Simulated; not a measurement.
**Zn(NH2)2 (ZnN2H4): single points with varied inputs**

Aim: run Zn(NH2)2 (ZnN2H4) under a spread of inputs, and see what each costs and gives.

Program: an electronic-structure code, Gaussian basis. Level of theory: the settings change from run to run. These are calculated values, not measurements.

## 1. The molecule

The structure was relaxed beforehand with PBE-D4 in a triple-zeta def2 set.

7 atoms, charge 0, spin multiplicity 1.

Atoms are counted from 1 here; the program's logs count them from 0.

Bond lengths: Zn1–N2 1.825 Å, Zn1–N5 1.825 Å, N2–H3 1.020 Å, N2–H4 1.021 Å, N5–H6 1.021 Å, N5–H7 1.020 Å. Angles: N2–Zn1–N5 172.4°, Zn1–N2–H3 115.1°, Zn1–N2–H4 115.3°, H3–N2–H4 107.4°, Zn1–N5–H6 115.3°, Zn1–N5–H7 115.1°, H6–N5–H7 107.3°.

As a file:

```mol
H4N2Zn
  3D, bonds by distance, orders not assigned

  7  6  0  0  0  0  0  0  0  0999 V2000
    0.0362   -0.0372    0.0001 Zn  0  0
    0.2442   -0.0021    1.8128 N   0  0
   -0.0967    0.8434    2.2713 H   0  0
   -0.1511   -0.7997    2.3122 H   0  0
   -0.0041   -0.2469   -1.8124 N   0  0
    0.8077    0.1186   -2.3115 H   0  0
   -0.8363    0.1237   -2.2724 H   0  0
  1  2  8  0
  1  5  8  0
  2  3  8  0
  2  4  8  0
  5  6  8  0
  5  7  8  0
M  END
```

## 2. BLYP/def2-SVPD

This run has multiplicity 3, restricted open-shell orbitals, density fitting with def2-universal-jkfit.

The input, in.yaml:

```yaml
crystal:
  periodic: [false, false, false]
  atoms:
    - {symbol: Zn, position_ang: [0.036181, -0.037163, 0.000064]}
    - {symbol: N, position_ang: [0.244217, -0.002089, 1.812823]}
    - {symbol: H, position_ang: [-0.096718, 0.843421, 2.271278]}
    - {symbol: H, position_ang: [-0.151070, -0.799656, 2.312202]}
    - {symbol: N, position_ang: [-0.004106, -0.246851, -1.812437]}
    - {symbol: H, position_ang: [0.807737, 0.118584, -2.311541]}
    - {symbol: H, position_ang: [-0.836251, 0.123742, -2.272379]}
basis:
  gaussian: {orbitals: def2-SVPD, fitting: {mean_field: def2-universal-jkfit}}
magnetization: {spin_polarized: false, initial_magnetization: 2}
hamiltonian: {xc: {name: BLYP}}
scf: {omitted_lower_state_checks: [starts]}
```

The run is started by

```console
dft run in.yaml --threads 4 --pin off --events-out ev --progress --plain --max-ram 3916MiB
```

The program printed:

```text
Functional definition: BLYP
  name "BLYP"
  cite "Becke, Phys. Rev. A 38, 3098 (1988) doi:10.1103/PhysRevA.38.3098"
  cite "Lee, Yang & Parr, Phys. Rev. B 37, 785 (1988) doi:10.1103/PhysRevB.37.785"
  parameter beta = 0.0042
  parameter a = 0.04918
  parameter b = 0.132
  parameter c = 0.2533
  parameter d = 0.349
  exchange = b88_x(beta = beta)
  correlation = lyp_c(a = a, b = b, c = c, d = d)
these checks for a lower state are left out or cut short: starts
490 factors; integrals over basis functions are off by at most 1.7e-1 eV
mean field evaluation 1: about -51416.0294 eV, gradient 1.4e2 eV
mean field evaluation 2: about -51416.0330 eV, gradient 1.4e2 eV
mean field evaluation 4: about -51450.9877 eV, gradient 3.8e1 eV
mean field evaluation 8: about -51450.9880 eV, gradient 3.8e1 eV
mean field -51453.66402691 eV, -1890.8872764427 hartree, gradient 2.0e-5 eV, S^2 2.000000; 0 other end points of the search recorded, 0 dependent functions left out
reference -51453.66437885 eV, -1890.8872893765 hartree; 25, 23 occupied and 81, 83 virtual orbitals, 490 factors
Total energy: -51453.66437885 eV, -1890.8872893765 hartree
Checks for a lower state left out: starts
```

Wall time 4.8 s (4 threads of Intel Xeon at 2.50GHz, shared host).

## 3. r2SCAN0/STO-3G

This run has coordinates scaled by 0.92, finite nuclei, D4 dispersion.

The input, in.yaml:

```yaml
crystal:
  periodic: [false, false, false]
  atoms:
    - {symbol: Zn, position_ang: [0.033286, -0.034190, 0.000059]}
    - {symbol: N, position_ang: [0.224679, -0.001922, 1.667797]}
    - {symbol: H, position_ang: [-0.088981, 0.775948, 2.089576]}
    - {symbol: H, position_ang: [-0.138984, -0.735683, 2.127226]}
    - {symbol: N, position_ang: [-0.003777, -0.227103, -1.667442]}
    - {symbol: H, position_ang: [0.743118, 0.109098, -2.126618]}
    - {symbol: H, position_ang: [-0.769351, 0.113843, -2.090589]}
basis:
  gaussian: {orbitals: STO-3G, nuclear_model: gaussian}
hamiltonian: {xc: {name: r2SCAN0}, dispersion: d4}
scf: {omitted_lower_state_checks: [starts]}
```

The command is unchanged.

The program printed:

```text
Functional definition: r2SCAN0
  name "r2SCAN0"
  cite "Bursch, Neugebauer, Ehlert & Grimme, J. Chem. Phys. 156, 134105 (2022) doi:10.1063/5.0086040"
  cite "Furness, Kaplan, Ning, Perdew & Sun, J. Phys. Chem. Lett. 11, 8208 (2020) doi:10.1021/acs.jpclett.0c02405"
  cite "Furness, Kaplan, Ning, Perdew & Sun, J. Phys. Chem. Lett. 11, 9248 (2020) doi:10.1021/acs.jpclett.0c03077"
  parent r2scan
  parameter a = 0.25
  parameter k0 = 0.174
  parameter k1 = 0.065
  parameter a1 = 4.9479
  exchange = (1 - a)*r2scan_x(k0 = k0, k1 = k1, a1 = a1) + a*exact_x
  correlation = r2scan_c
these checks for a lower state are left out or cut short: starts
352 factors; integrals over basis functions are off by at most 2.4e-4 eV
mean field evaluation 1: about -50003.6097 eV, gradient 2.6e2 eV
mean field evaluation 2: about -50614.4094 eV, gradient 1.2e2 eV
mean field evaluation 4: about -50164.4767 eV, gradient 4.7e2 eV
mean field evaluation 8: about -50838.4651 eV, gradient 7.3e1 eV
mean field evaluation 16: about -50860.1640 eV, gradient 1.4e-2 eV
mean field -50860.16399881 eV, -1869.0765526990 hartree, gradient 2.2e-5 eV, S^2 0.000000; 0 other end points of the search recorded, 0 dependent functions left out
reference -50860.16400307 eV, -1869.0765528555 hartree; 24, 24 occupied and 8, 8 virtual orbitals, 352 factors
Total energy: -50860.18938745 eV, -1869.0774857140 hartree
Checks for a lower state left out: starts
```

Run time: 5.5 s. Hardware: 4 threads of Intel Xeon at 2.50GHz, shared host.

## 4. r2SCAN/aug-cc-pVDZ

Set apart from the defaults: D3(BJ) dispersion.

The input, in.yaml:

```yaml
crystal:
  periodic: [false, false, false]
  atoms:
    - {symbol: Zn, position_ang: [0.036181, -0.037163, 0.000064]}
    - {symbol: N, position_ang: [0.244217, -0.002089, 1.812823]}
    - {symbol: H, position_ang: [-0.096718, 0.843421, 2.271278]}
    - {symbol: H, position_ang: [-0.151070, -0.799656, 2.312202]}
    - {symbol: N, position_ang: [-0.004106, -0.246851, -1.812437]}
    - {symbol: H, position_ang: [0.807737, 0.118584, -2.311541]}
    - {symbol: H, position_ang: [-0.836251, 0.123742, -2.272379]}
basis:
  gaussian: {orbitals: aug-cc-pVDZ}
hamiltonian: {xc: {name: r2SCAN}, dispersion: d3bj}
scf: {omitted_lower_state_checks: [starts]}
```

Launched as before.

The program printed:

```text
Warning: the engine holds no damping parameters fitted to this dispersion correction and functional, so the run takes those fitted to r2scan beside the three-body term, which d3bj leaves out (hamiltonian.dispersion, under Limitations)
Functional definition: r2SCAN
  name "r2SCAN"
  cite "Furness, Kaplan, Ning, Perdew & Sun, J. Phys. Chem. Lett. 11, 8208 (2020) doi:10.1021/acs.jpclett.0c02405"
  cite "Furness, Kaplan, Ning, Perdew & Sun, J. Phys. Chem. Lett. 11, 9248 (2020) doi:10.1021/acs.jpclett.0c03077"
  parent r2scan
  parameter k0 = 0.174
  parameter k1 = 0.065
  parameter a1 = 4.9479
  exchange = r2scan_x(k0 = k0, k1 = k1, a1 = a1)
  correlation = r2scan_c
these checks for a lower state are left out or cut short: starts
1329 factors; their error is unknown
mean field evaluation 1: about -51444.6501 eV, gradient 1.1e2 eV
mean field evaluation 2: about -51358.8442 eV, gradient 2.1e2 eV
mean field evaluation 4: about -51464.5208 eV, gradient 2.3e1 eV
mean field evaluation 8: about -51465.2010 eV, gradient 1.4e-1 eV
mean field evaluation 16: about -51465.1785 eV, gradient 1.2e-4 eV
mean field -51465.17851207 eV, -1891.3104259676 hartree, gradient 2.6e-5 eV, S^2 0.000000; 0 other end points of the search recorded, 0 dependent functions left out
reference -51465.17853035 eV, -1891.3104266393 hartree; 24, 24 occupied and 117, 117 virtual orbitals, 1329 factors
Total energy: -51465.20330363 eV, -1891.3113370406 hartree
Checks for a lower state left out: starts
```

Wall time 6 s (4 threads of Intel Xeon at 2.50GHz, shared host).

## 5. All runs side by side

```
             level  charge  multiplicity  geometry  functions  energy (eV)   time
    BLYP/def2-SVPD       0             3   relaxed        106   -51453.664  4.8 s
    r2SCAN0/STO-3G       0             1    scaled         32   -50860.189  5.5 s
r2SCAN/aug-cc-pVDZ       0             1   relaxed        141   -51465.203    6 s
```

## 6. Outcome

| quantity | value |
| --- | --- |
| runs | 3 |
| quickest | BLYP/def2-SVPD, 4.8 s |
| slowest | r2SCAN/aug-cc-pVDZ, 6 s |

The runs differ in state or geometry as well as level, so their energies can't be set against each other. The times lie within a factor of two.
